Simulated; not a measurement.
# Li5NbO5: a test of stability by relaxation, part 3 of 4

The task, for Li5NbO5: disturb the structure and relax it again.

DFT r2SCAN, scalar-relativistic, plane waves, PAW.

## 7. Single point of the disturbed structure

input.yaml reads:

```yaml
crystal:
  lattice:
    - [4.8361161408, -2.0050601266, 0.0023368736]
    - [4.8361161408, 2.0050601266, 0.0023368736]
    - [-1.8660104606, 0.0, 5.4785718503]
  atoms:
    - { symbol: Li, position: [0.6917744567, 0.7209621788, 0.331553797] }
    - { symbol: Li, position: [0.6754978591, 0.7153379815, 0.8659192227] }
    - { symbol: Li, position: [0.0074094903, -0.0345931463, 0.4755190281] }
    - { symbol: Li, position: [0.3359410878, 0.2939933788, 0.1507842698] }
    - { symbol: Li, position: [0.3100486827, 0.2797807578, 0.6687472924] }
    - { symbol: Nb, position: [0.0402821245, -0.0202379317, 0.0254972397] }
    - { symbol: O, position: [0.8763144859, 0.8247522268, 0.1474172924] }
    - { symbol: O, position: [0.798219196, 0.8678864953, 0.683747084] }
    - { symbol: O, position: [0.4950331782, 0.515414103, -0.0013072937] }
    - { symbol: O, position: [0.1379440657, 0.194839692, 0.3105295839] }
    - { symbol: O, position: [0.131535373, 0.141864264, 0.8415924835] }
basis:
  ecutwfc: 500
kpoints:
  mp_grid: { grid: [6, 6, 4] }
hamiltonian:
  xc: r2scan
scf:
  occupations: { method: gaussian, width: 0.05 }
output:
  forces: true
  stress: true
  eigenvalues: true
```

Started as:

```
$ dft run input.yaml --threads 2 --pin off --max-ram 5120MiB --backend cpu --events-out ev --progress --plain --runs-dir out
```

Output (excerpt; [...] marks lines left out):

```text
Warning: RAYON_NUM_THREADS=2 ignored (pool sized by the plan → 2); use --threads N
[...]
Pseudopotentials: kind: paw
Pseudopotential: Li, paw, valence charge 3, recommended cutoff 500 eV (meta_gga), Li.paw
Pseudopotential: Nb, paw, valence charge 13, recommended cutoff 500 eV (meta_gga), Nb.paw
Pseudopotential: O, paw, valence charge 6, recommended cutoff 500 eV (meta_gga), O.paw
Functional definition: r2SCAN
[...]
Crystal: 11 atoms, lattice volume = 106.266 Å³
[...]
  atom   5  Li    -0.27596311     0.62014836     0.02660048
  atom   6  Nb    -0.32980548     1.26505893    -3.93501089
  atom   7  O     -1.72442767     0.77991778     2.44520958
  atom   8  O      0.78022547    -0.68337322    -0.31586267
[...]
--- Stress (GPa, compression-positive) ---
        8.371827       0.031856      -4.719637
        0.031864       7.723710       0.975201
       -4.719637       0.975202       7.263150
  P = ⅓ Tr σ = 7.7862 GPa (77.862 kbar)
--- Band table (eV; the first three rows and the last of 76) ---
[...]
```

Run time: 16 s. Hardware: 2 threads of Intel Xeon 6975P-C (Granite Rapids), shared host; peak memory 0.82 GiB.

## 8. Relaxation of the disturbed structure

input.yaml: that of step 7 with these lines changed.

```diff
@@ -29 +29,6 @@
   eigenvalues: true
+relax:
+  adjacent_minimum: "off"
+  f_tol: 0.01
+  max_steps: 80
+  cell: { stress_tol: 0.1 }
```

Started as:

```
$ dft run input.yaml --threads 2 --pin off --max-ram 5120MiB --backend cpu --events-out ev --progress --plain --runs-dir out
```

Output:

```text
Warning: RAYON_NUM_THREADS=2 ignored (pool sized by the plan → 2); use --threads N
Engine: dft, x86_64-unknown-linux-gnu
Pseudopotentials: kind: paw
Pseudopotential: Li, paw, valence charge 3, recommended cutoff 500 eV (meta_gga), Li.paw
Pseudopotential: Nb, paw, valence charge 13, recommended cutoff 500 eV (meta_gga), Nb.paw
Pseudopotential: O, paw, valence charge 6, recommended cutoff 500 eV (meta_gga), O.paw
Functional definition: r2SCAN
  parameter k0 = 0.174
  parameter k1 = 0.065
  parameter a1 = 4.9479
  exchange = r2scan_x(k0 = k0, k1 = k1, a1 = a1)
  correlation = r2scan_c
Crystal: 11 atoms, lattice volume = 106.266 Å³
Basis set: ecut = 500 eV, 2699 PW (Γ), exchange–correlation on 160×160×180 points (64 copies of the dense FFT grid, shifted against one another)
Bands: 40, of which v1, the nominal top of the filled ones, is band 29 counted from 1 (28 counted from 0)
Symmetry: 1 space group operations
Space group: P1 (ITA 1), of the structure as read, at distance tolerance 4.7e-5 Å
k-points: 76 of 144 (time reversal used)
Non-local potential: Li, projectors of the file, l = 0: 3, l = 1: 2, l = 2: 1
Non-local potential: Nb, projectors of the file, l = 0: 3, l = 1: 2, l = 2: 2, l = 3: 1
Non-local potential: O, projectors of the file, l = 0: 2, l = 1: 2, l = 2: 1
PAW form: soft (Blöchl's): semilocal exchange-correlation on the pseudo side does not see the compensation charge
PAW frozen core: Nb, regenerated for the run's functional (the file was generated under x = pbe(κ = 0.804, μ = 0.2195149727645171), c = pbe(β = 0.06672455060314922))
PAW frozen core: O, regenerated for the run's functional (the file was generated under x = pbe(κ = 0.804, μ = 0.2195149727645171), c = pbe(β = 0.06672455060314922))
PAW one-centre angular grid: Li, 302 points (default); XC on 327 of its mesh's 2665 points in the sphere
PAW one-centre angular grid: Nb, 590 points (default); XC on 160 Gauss nodes
PAW one-centre angular grid: O, 302 points (default); XC on 160 Gauss nodes
Initial density: superposition of atomic densities (neutral atoms: chi_scale 0, normalization atom), corrected by the library's trained network
Initial wavefunctions: pseudopotential atomic-orbital guess
Functional: x = r2scan, c = r2scan; τ floored in thin density (d = 2e-4 eV/Å³)
SCF iter   1: F=—  HF=-8444.782648 eV  |F-HF|=—  |Δ(HF+E_count)|=         —  Δρ=1.13e-2  dr2=1.74e-1  dr2_τ=4.68e-1  ethr=1.77e-3  ⟨swp⟩=6.1  Hψ=12637  notcnv=0  defer=39
preconditioner: auto → Resta (q_TF=auto, 2.466 Å⁻¹)  ε∞=3.5  [insulator: Δε(μ)=4.213 eV  Ē_g=14.406 eV  σ=0.050 eV  W_gap=1.00  n_scr=24 (ndim 8)  ℏωp=22.8 eV  f_vac=0.085  D(μ)=0.00/eV (n_scr^D=0)  ε∞_Penn≈3.5]
SCF iter   2: F=—  HF=-8445.007712 eV  |F-HF|=—  |Δ(HF+E_count)|=   2.25e-1  Δρ=5.52e-3  dr2=1.16e-2  dr2_τ=9.14e-3  ethr=3.00e-4  ⟨swp⟩=2.0  Hψ=5481  notcnv=0  defer=528
SCF iter   3: F=—  HF=-8445.008559 eV  |F-HF|=—  |Δ(HF+E_count)|=   8.47e-4  Δρ=2.58e-3  dr2=4.29e-3  dr2_τ=3.12e-4  ethr=2.01e-5  ⟨swp⟩=2.3  Hψ=3863  notcnv=0  defer=528
SCF iter   4: F=—  HF=-8445.008431 eV  |F-HF|=—  |Δ(HF+E_count)|=   1.28e-4  Δρ=5.35e-4  dr2=2.34e-4  dr2_τ=4.41e-5  ethr=7.40e-6  ⟨swp⟩=2.2  Hψ=3807  notcnv=0  defer=528
SCF iter   5: F=—  HF=-8445.008441 eV  |F-HF|=—  |Δ(HF+E_count)|=   9.60e-6  Δρ=1.91e-4  dr2=4.08e-5  dr2_τ=4.18e-6  ethr=4.04e-7  ⟨swp⟩=2.0  Hψ=3941  notcnv=0  defer=528
SCF iter   6: F=—  HF=-8445.008511 eV  |F-HF|=—  |Δ(HF+E_count)|=   7.03e-5  Δρ=1.08e-4  dr2=1.28e-5  dr2_τ=1.45e-6  ethr=7.04e-8  ⟨swp⟩=2.0  Hψ=3998  notcnv=0  defer=528
SCF iter   7: F=—  HF=-8445.008512 eV  |F-HF|=—  |Δ(HF+E_count)|=   1.41e-6  Δρ=1.99e-5  dr2=4.89e-7  dr2_τ=3.81e-8  ethr=2.21e-8  ⟨swp⟩=2.0  Hψ=3909  notcnv=0  defer=528
SCF iter   8: F=—  HF=-8445.008513 eV  |F-HF|=—  |Δ(HF+E_count)|=   2.54e-7  Δρ=1.59e-5  dr2=2.11e-7  dr2_τ=2.94e-8  ethr=1.72e-10  ⟨swp⟩=10.9  Hψ=14628  notcnv=0
SCF iter   9: F=-8445.008513 eV  HF=-8445.008513 eV  |F-HF|=1.84e-9  |Δ(HF+E_count)|=   4.12e-8  Δρ=3.32e-6  dr2=9.06e-9  dr2_τ=1.35e-9  ethr=1.72e-10  ⟨swp⟩=4.0  Hψ=9032  notcnv=0
SCF 1 converged in 9 iterations: F = -8445.008513 eV  dr2 = 9.06e-9
relax step   1: F+E_penalty+E_count = -8445.00851257 eV  Δ(F+E_penalty+E_count) = +0.000e0 eV  max|allowed force component| = 3.935e0 eV/Å  Δτ_max = 0.0000 Å  P = +7.786 GPa  Ω = 106.266 Å³  (9 SCF iters, dr2 threshold 1.00e-7 eV, accepted)
Crystal: 11 atoms, lattice volume = 107.931 Å³
Basis set: ecut = 500 eV, 2747 PW (Γ), exchange–correlation on 160×160×180 points (64 copies of the dense FFT grid, shifted against one another)
Initial density: handed on by an earlier stage of this run
Initial wavefunctions: those handed on with the density
iter 1 solved again at ethr=4.07e-4 eV; its pass at ethr=3.10e-3 eV (dr2=2.36e-1 eV) is discarded
SCF iter   1: F=—  HF=-8445.487019 eV  |F-HF|=—  |Δ(HF+E_count)|=         —  Δρ=1.95e-2  dr2=2.35e-1  dr2_τ=3.70e0  ethr=4.07e-4  ⟨swp⟩=2.1  Hψ=15521  notcnv=0
preconditioner: auto → Resta (q_TF=auto, 2.460 Å⁻¹)  ε∞=3.6  [insulator: Δε(μ)=3.974 eV  Ē_g=13.946 eV  σ=0.050 eV  W_gap=1.00  n_scr=24 (ndim 8)  ℏωp=22.6 eV  f_vac=0.092  D(μ)=0.00/eV (n_scr^D=0)  ε∞_Penn≈3.6]
SCF iter   2: F=—  HF=-8445.931204 eV  |F-HF|=—  |Δ(HF+E_count)|=   4.44e-1  Δρ=1.12e-2  dr2=6.12e-2  dr2_τ=1.17e-2  ethr=4.05e-4  ⟨swp⟩=2.8  Hψ=6424  notcnv=0
SCF iter   3: F=—  HF=-8445.946417 eV  |F-HF|=—  |Δ(HF+E_count)|=   1.52e-2  Δρ=5.00e-3  dr2=2.16e-2  dr2_τ=3.65e-3  ethr=1.05e-4  ⟨swp⟩=2.2  Hψ=5300  notcnv=0
SCF iter   4: F=—  HF=-8445.945828 eV  |F-HF|=—  |Δ(HF+E_count)|=   5.89e-4  Δρ=1.13e-3  dr2=1.09e-3  dr2_τ=1.03e-4  ethr=3.72e-5  ⟨swp⟩=2.3  Hψ=4599  notcnv=0
SCF iter   5: F=—  HF=-8445.946255 eV  |F-HF|=—  |Δ(HF+E_count)|=   4.28e-4  Δρ=3.59e-4  dr2=1.08e-4  dr2_τ=1.79e-5  ethr=1.88e-6  ⟨swp⟩=2.1  Hψ=4621  notcnv=0
SCF iter   6: F=—  HF=-8445.946269 eV  |F-HF|=—  |Δ(HF+E_count)|=   1.40e-5  Δρ=2.20e-4  dr2=4.66e-5  dr2_τ=6.44e-6  ethr=1.86e-7  ⟨swp⟩=2.0  Hψ=4402  notcnv=0
SCF iter   7: F=—  HF=-8445.946265 eV  |F-HF|=—  |Δ(HF+E_count)|=   4.43e-6  Δρ=4.47e-5  dr2=2.26e-6  dr2_τ=2.61e-7  ethr=8.04e-8  ⟨swp⟩=2.0  Hψ=4270  notcnv=0
SCF iter   8: F=-8445.946267 eV  HF=-8445.946266 eV  |F-HF|=7.20e-8  |Δ(HF+E_count)|=   1.40e-6  Δρ=1.05e-5  dr2=1.59e-7  dr2_τ=1.56e-8  ethr=1.90e-9  ⟨swp⟩=6.3  Hψ=11672  notcnv=0
SCF 2 converged in 8 iterations: F = -8445.946267 eV  dr2 = 1.59e-7
relax step   2: F+E_penalty+E_count = -8445.94626650 eV  Δ(F+E_penalty+E_count) = -9.378e-1 eV  max|allowed force component| = 1.024e0 eV/Å  Δτ_max = 0.1647 Å  P = +0.049 GPa  Ω = 107.931 Å³  energy of the carried Pulay correction = -6.711e-4 eV  (8 SCF iters, dr2 threshold 1.10e-6 eV, accepted)
Crystal: 11 atoms, lattice volume = 107.495 Å³
Basis set: ecut = 500 eV, 2717 PW (Γ), exchange–correlation on 160×160×180 points (64 copies of the dense FFT grid, shifted against one another)
iter 1 solved again at ethr=3.10e-4 eV; its pass at ethr=3.10e-3 eV (dr2=1.80e-1 eV) is discarded
SCF iter   1: F=—  HF=-8445.957420 eV  |F-HF|=—  |Δ(HF+E_count)|=         —  Δρ=1.34e-2  dr2=1.81e-1  dr2_τ=1.38e0  ethr=3.10e-4  ⟨swp⟩=2.3  Hψ=14130  notcnv=0
preconditioner: auto → Resta (q_TF=auto, 2.462 Å⁻¹)  ε∞=3.6  [insulator: Δε(μ)=3.807 eV  Ē_g=14.071 eV  σ=0.050 eV  W_gap=1.00  n_scr=24 (ndim 8)  ℏωp=22.7 eV  f_vac=0.090  D(μ)=0.00/eV (n_scr^D=0)  ε∞_Penn≈3.6]
SCF iter   2: F=—  HF=-8446.151842 eV  |F-HF|=—  |Δ(HF+E_count)|=   1.94e-1  Δρ=7.32e-3  dr2=3.78e-2  dr2_τ=6.25e-3  ethr=3.10e-4  ⟨swp⟩=2.2  Hψ=5599  notcnv=0
SCF iter   3: F=—  HF=-8446.152842 eV  |F-HF|=—  |Δ(HF+E_count)|=   1.00e-3  Δρ=3.08e-3  dr2=1.07e-2  dr2_τ=1.16e-3  ethr=6.52e-5  ⟨swp⟩=2.1  Hψ=4875  notcnv=0
SCF iter   4: F=—  HF=-8446.153065 eV  |F-HF|=—  |Δ(HF+E_count)|=   2.23e-4  Δρ=6.85e-4  dr2=5.22e-4  dr2_τ=5.14e-5  ethr=1.85e-5  ⟨swp⟩=2.4  Hψ=4623  notcnv=0
SCF iter   5: F=—  HF=-8446.153298 eV  |F-HF|=—  |Δ(HF+E_count)|=   2.33e-4  Δρ=3.67e-4  dr2=1.26e-4  dr2_τ=2.05e-5  ethr=8.99e-7  ⟨swp⟩=2.1  Hψ=4167  notcnv=0
SCF iter   6: F=—  HF=-8446.153301 eV  |F-HF|=—  |Δ(HF+E_count)|=   2.38e-6  Δρ=1.61e-4  dr2=1.98e-5  dr2_τ=3.66e-6  ethr=2.18e-7  ⟨swp⟩=2.1  Hψ=4395  notcnv=0
SCF iter   7: F=—  HF=-8446.153301 eV  |F-HF|=—  |Δ(HF+E_count)|=   6.11e-7  Δρ=3.49e-5  dr2=1.23e-6  dr2_τ=1.43e-7  ethr=3.41e-8  ⟨swp⟩=2.0  Hψ=4153  notcnv=0
SCF iter   8: F=-8446.153302 eV  HF=-8446.153302 eV  |F-HF|=3.51e-9  |Δ(HF+E_count)|=   8.92e-7  Δρ=1.28e-5  dr2=1.58e-7  dr2_τ=1.75e-8  ethr=1.90e-9  ⟨swp⟩=5.3  Hψ=10654  notcnv=0
SCF 3 converged in 8 iterations: F = -8446.153302 eV  dr2 = 1.58e-7
relax step   3: F+E_penalty+E_count = -8446.15330218 eV  Δ(F+E_penalty+E_count) = -2.070e-1 eV  max|allowed force component| = 4.375e-1 eV/Å  Δτ_max = 0.1220 Å  P = -0.048 GPa  Ω = 107.495 Å³  energy of the carried Pulay correction = -4.965e-4 eV  (8 SCF iters, dr2 threshold 1.10e-6 eV, accepted)
[... 12 lines left out ...]
relax step   4: F+E_penalty+E_count = -8446.18483872 eV  Δ(F+E_penalty+E_count) = -3.154e-2 eV  max|allowed force component| = 1.288e-1 eV/Å  Δτ_max = 0.0311 Å  P = +0.242 GPa  Ω = 106.259 Å³  energy of the carried Pulay correction = +2.621e-6 eV  (7 SCF iters, dr2 threshold 1.10e-6 eV, accepted)
[... 10 lines left out ...]
relax step   5: F+E_penalty+E_count = -8446.19218676 eV  Δ(F+E_penalty+E_count) = -7.348e-3 eV  max|allowed force component| = 5.608e-2 eV/Å  Δτ_max = 0.0244 Å  P = +0.042 GPa  Ω = 106.387 Å³  energy of the carried Pulay correction = -4.936e-5 eV  (6 SCF iters, dr2 threshold 1.10e-6 eV, accepted)
[... 12 lines left out ...]
relax step   6: F+E_penalty+E_count = -8446.19524183 eV  Δ(F+E_penalty+E_count) = -3.055e-3 eV  max|allowed force component| = 1.951e-2 eV/Å  Δτ_max = 0.0516 Å  P = +0.147 GPa  Ω = 106.182 Å³  energy of the carried Pulay correction = +3.417e-5 eV  (7 SCF iters, dr2 threshold 2.54e-7 eV, accepted)
[... 9 lines left out ...]
relax step   7: F+E_penalty+E_count = -8446.19535352 eV  Δ(F+E_penalty+E_count) = -1.117e-4 eV  max|allowed force component| = 6.298e-3 eV/Å  Δτ_max = 0.0034 Å  P = -0.022 GPa  Ω = 106.292 Å³  energy of the carried Pulay correction = -1.056e-5 eV  (5 SCF iters, dr2 threshold 1.27e-7 eV, accepted)
Initial wavefunctions: pseudopotential atomic-orbital guess (no wavefunctions were taken with the density)
iter 1 solved again at ethr=9.00e-8 eV; its pass at ethr=3.10e-3 eV (dr2=5.22e-5 eV) is discarded
SCF iter   1: F=—  HF=-8446.195303 eV  |F-HF|=—  |Δ(HF+E_count)|=         —  Δρ=9.61e-6  dr2=7.07e-8  dr2_τ=9.71e-9  ethr=9.00e-8  ⟨swp⟩=3.0  Hψ=20452  notcnv=0
preconditioner: auto → Resta (q_TF=auto, 2.466 Å⁻¹)  ε∞=3.6  [insulator: Δε(μ)=3.637 eV  Ē_g=14.078 eV  σ=0.050 eV  W_gap=1.00  n_scr=24 (ndim 8)  ℏωp=22.8 eV  f_vac=0.090  D(μ)=0.00/eV (n_scr^D=0)  ε∞_Penn≈3.6]
SCF iter   2: F=—  HF=-8446.195363 eV  |F-HF|=—  |Δ(HF+E_count)|=   6.08e-5  Δρ=5.37e-6  dr2=2.60e-8  dr2_τ=2.64e-9  ethr=1.22e-10  ⟨swp⟩=2.0  Hψ=5042  notcnv=0
SCF iter   3: F=—  HF=-8446.195363 eV  |F-HF|=—  |Δ(HF+E_count)|=   1.99e-8  Δρ=3.04e-6  dr2=1.08e-8  dr2_τ=1.65e-9  ethr=4.47e-11  ⟨swp⟩=2.4  Hψ=4636  notcnv=0
SCF iter   4: F=-8446.195363 eV  HF=-8446.195363 eV  |F-HF|=1.13e-10  |Δ(HF+E_count)|=   1.24e-9  Δρ=6.16e-7  dr2=3.97e-10  dr2_τ=4.26e-11  ethr=1.00e-12  ⟨swp⟩=3.4  Hψ=11951  notcnv=0
SCF 8 converged in 4 iterations: F = -8446.195363 eV  dr2 = 3.97e-10
relax step   8: F+E_penalty+E_count = -8446.19536335 eV  Δ(F+E_penalty+E_count) = -9.834e-6 eV  max|allowed force component| = 6.282e-3 eV/Å  Δτ_max = 0.0000 Å  P = -0.026 GPa  Ω = 106.292 Å³  stress off target by 4.05e-2 GPa  SCF on the basis re-selected at this cell (its energy is not comparable with the rows above)  (4 SCF iters)
basis re-selected at this cell: Δ(F+E_penalty+E_count) = -9.834e-6 eV, ΔP = -0.004 GPa vs the last step (what re-selecting the basis moved, of the pressure what is left beyond the Pulay correction that the steps carried, after the strain that the cell walked since its last selection, with what the two solves' SCF thresholds leave and, on support functions, any second-order correction that the steps lacked; it is no measure of the basis error at this ecutwfc). This SCF's stress stands 4.05e-2 GPa from its target on what of the cell is left free (relax.cell.stress_tol is 1.00e-1 GPa) and its largest allowed force component is 6.28e-3 eV/Å (relax.f_tol is 1.00e-2 eV/Å): within both
SCF converged after 4 iterations
Free energy (F): -8446.195363 eV
Harris-Foulkes:  -8446.195363 eV  (|F-HF|=1.13e-10)
Internal energy: -8446.195363 eV  (E = F + TS)
E sigma→0 (E₀):  -8446.195363 eV
Fermi energy:    6.612991 eV
--- Per-component energies (eV) ---
  E_band       = -693.173981
  E_kinetic    = 1395.640684
  E_local      = -3822.626155  (includes V_loc(G=0)·N_el)
  E_nonlocal   = 183.743989
  E_hartree    = 1358.439404
  E_xc         = -596.395132
  E_vxc        = -851.170471  (∫ρ·V_xc dr)
  E_paw        = -3997.544469  (= ΣΔE_a)
  E_vpaw       = -370.272740  (= ΣTr[D̂ρ^β])
  E_aug_tail   = 0.004723  (compensation charges beyond the density's cutoff)
  E_vtau       = 54.626812  (kinetic-family band-sum trace: ∫τ·v_τ [+ j·A + Jᵃ·Aᵃ] dr)
  E_ewald      = -2967.106271
  E_core_change = -0.352135  (= ΣΔE_core)
  E_smearing   = -0.000000  (= −TS)
  E_closure    = 0.000000  (closes the sum)
  Σ components = -8446.195363   (vs F -8446.195363, Δ=0.00e0)
--- Forces (eV/Å), atoms counted from 1 ---
  atom   1  Li     0.00179957    -0.00039316     0.00000737
  atom   2  Li     0.00089003     0.00052108     0.00130999
  atom   3  Li    -0.00072850     0.00028610    -0.00042534
  atom   4  Li     0.00025983    -0.00068451    -0.00127198
  atom   5  Li    -0.00082741    -0.00092686     0.00025463
  atom   6  Nb    -0.00222986     0.00078282     0.00048253
  atom   7  O      0.00628180    -0.00007446    -0.00029319
  atom   8  O      0.00101543    -0.00064159     0.00111436
  atom   9  O      0.00088272    -0.00011336    -0.00017773
  atom  10  O     -0.00200381     0.00085052    -0.00092818
  atom  11  O     -0.00533778     0.00039163    -0.00007730
  max |Σ_I F_I| component: 4.84e-6 eV/Å
--- Stress (GPa, compression-positive) ---
       -0.036892      -0.000341       0.005231
       -0.000341      -0.007756      -0.004045
        0.005232      -0.004045      -0.032570
  P = ⅓ Tr σ = -0.0257 GPa (-0.257 kbar)
--- Band table (eV; the first three rows and the last of 76) ---
  k-point 0: bands = ["-51.2629", "-39.6505", "-39.3897", "-39.3488", "-39.0044", "-38.9720", "-26.7138", "-26.6792", "-26.6770", "-13.2846", "-12.5659", "-12.1312", "-11.6581", "-11.3793", "0.8535", "1.4305", "1.6978", "1.7327", "1.7664", "2.6422", "2.7312", "2.7543", "3.0497", "3.6228", "3.6665", "4.2654", "4.4991", "4.6658", "4.7376", "8.4311", "8.7482", "9.5915", "9.9756", "11.7359", "13.9547", "14.3241", "15.3227", "15.6110", "15.7157", "17.2136"]
  k-point 1: bands = ["-51.2629", "-39.6506", "-39.3895", "-39.3488", "-39.0050", "-38.9716", "-26.7135", "-26.6792", "-26.6766", "-13.2825", "-12.5315", "-12.1286", "-11.6725", "-11.4223", "0.9190", "1.6218", "1.6491", "1.8146", "1.9599", "2.6355", "2.6932", "2.7905", "3.2163", "3.4666", "3.6647", "4.1514", "4.1929", "4.2831", "4.6112", "8.6016", "8.7879", "9.6953", "10.3242", "11.7803", "13.6763", "14.4713", "14.6692", "15.7249", "16.5523", "17.1414"]
  k-point 2: bands = ["-51.2629", "-39.6506", "-39.3894", "-39.3489", "-39.0055", "-38.9712", "-26.7132", "-26.6792", "-26.6762", "-13.2806", "-12.5046", "-12.0786", "-11.7622", "-11.4296", "0.8990", "1.6318", "1.8995", "2.0049", "2.3378", "2.5783", "2.6483", "2.9587", "3.1084", "3.2815", "3.6242", "3.6634", "3.8953", "4.1740", "4.5603", "8.6666", "8.9236", "9.7565", "10.7931", "11.8056", "13.1838", "14.3375", "14.8408", "15.8552", "16.9541", "17.1211"]
  k-point 75: bands = ["-51.2628", "-39.6504", "-39.3896", "-39.3490", "-39.0059", "-38.9711", "-26.7141", "-26.6794", "-26.6762", "-13.2532", "-12.3760", "-12.2403", "-11.8001", "-11.3708", "0.8506", "1.7268", "1.9389", "2.0362", "2.0621", "2.1475", "2.6055", "2.9881", "2.9962", "3.4823", "3.6105", "4.1333", "4.1926", "4.2206", "4.5547", "8.4646", "8.6254", "9.7100", "11.3229", "11.6790", "12.6944", "14.2052", "15.4389", "16.1484", "16.4524", "17.4372"]
--- Relaxed structure (7 steps of the walk, 7 accepted, 1 SCFs on fresh bases) ---
  F+E_penalty+E_count = -8446.19536335 eV   max|allowed force component| = 6.282e-3 eV/Å   (the final SCF, on the basis selected at the relaxed cell)
  cell:  # Å, volume = 106.2917 Å³
    - [4.8363684001973954, -2.0051598295129724, 0.003246655614344017]
    - [4.836360983516418, 2.0051421271110743, 0.003406506107406679]
    - [-1.864985386102139, 0.00022183674295745307, 5.479001545196619]
  atoms:
    - { symbol: Li, position: [0.7125408380109173, 0.7124345368895564, 0.34447847144595417] }
    - { symbol: Li, position: [0.6909738746259698, 0.6908340805166284, 0.8615374736958197] }
    - { symbol: Li, position: [-0.0008253525236622539, 0.0008722191927400952, 0.4999954277461039] }
    - { symbol: Li, position: [0.3091130930133866, 0.30904695980644487, 0.13848357833841057] }
    - { symbol: Li, position: [0.28753130495519885, 0.2874745647914332, 0.6555141598116501] }
    - { symbol: Nb, position: [0.0022168853713710477, -0.002216179445765871, -8.066871793113786e-6] }
    - { symbol: O, position: [0.8534064569181206, 0.8540277394238754, 0.1736348217043734] }
    - { symbol: O, position: [0.8419473405841307, 0.8429245077129983, 0.6820353433786779] }
    - { symbol: O, position: [0.4999885227202836, 0.49999360764468975, 7.408389955213175e-6] }
    - { symbol: O, position: [0.1571571735033257, 0.15799440617957541, 0.3179567998235271] }
    - { symbol: O, position: [0.1459498627209587, 0.1466135572878239, 0.826364582337322] }
```

It took 1.9 min on 2 threads of Intel Xeon 6975P-C (Granite Rapids), shared host; peak memory 0.85 GiB.

The steps of the relaxation:

```csv
step,energy from step 1 (eV/cell),largest force component (eV/Å),pressure (GPa),volume (Å³)
1,0.0000,3.9350,7.79,106.27
2,-0.9378,1.0237,0.05,107.93
3,-1.1448,0.4375,-0.05,107.50
4,-1.1763,0.1288,0.24,106.26
5,-1.1837,0.0561,0.04,106.39
6,-1.1867,0.0195,0.15,106.18
7,-1.1868,0.0063,-0.02,106.29
8,-1.1869,0.0063,-0.03,106.29
```

Step 1 is the start. Step 8 repeats the geometry before it on a plane-wave basis chosen anew for that cell, so its energy need not be comparable with the rows above.

|  | before | after | change |
| --- | --- | --- | --- |
| a (Å) | 5.235 | 5.236 | 0.0 % |
| b (Å) | 5.235 | 5.236 | 0.0 % |
| c (Å) | 5.788 | 5.788 | 0.0 % |
| α (°) | 107.30 | 107.28 | 0.0 % |
| β (°) | 107.30 | 107.28 | 0.0 % |
| volume (Å³/atom) | 9.66 | 9.66 | 0.0 % |
| shortest distance (Å) | 1.834 | 1.927 | +5.0 % |
| space group (0.01 Å) | P1 | C2 | changed |

(Continued in part 4 of 4.)
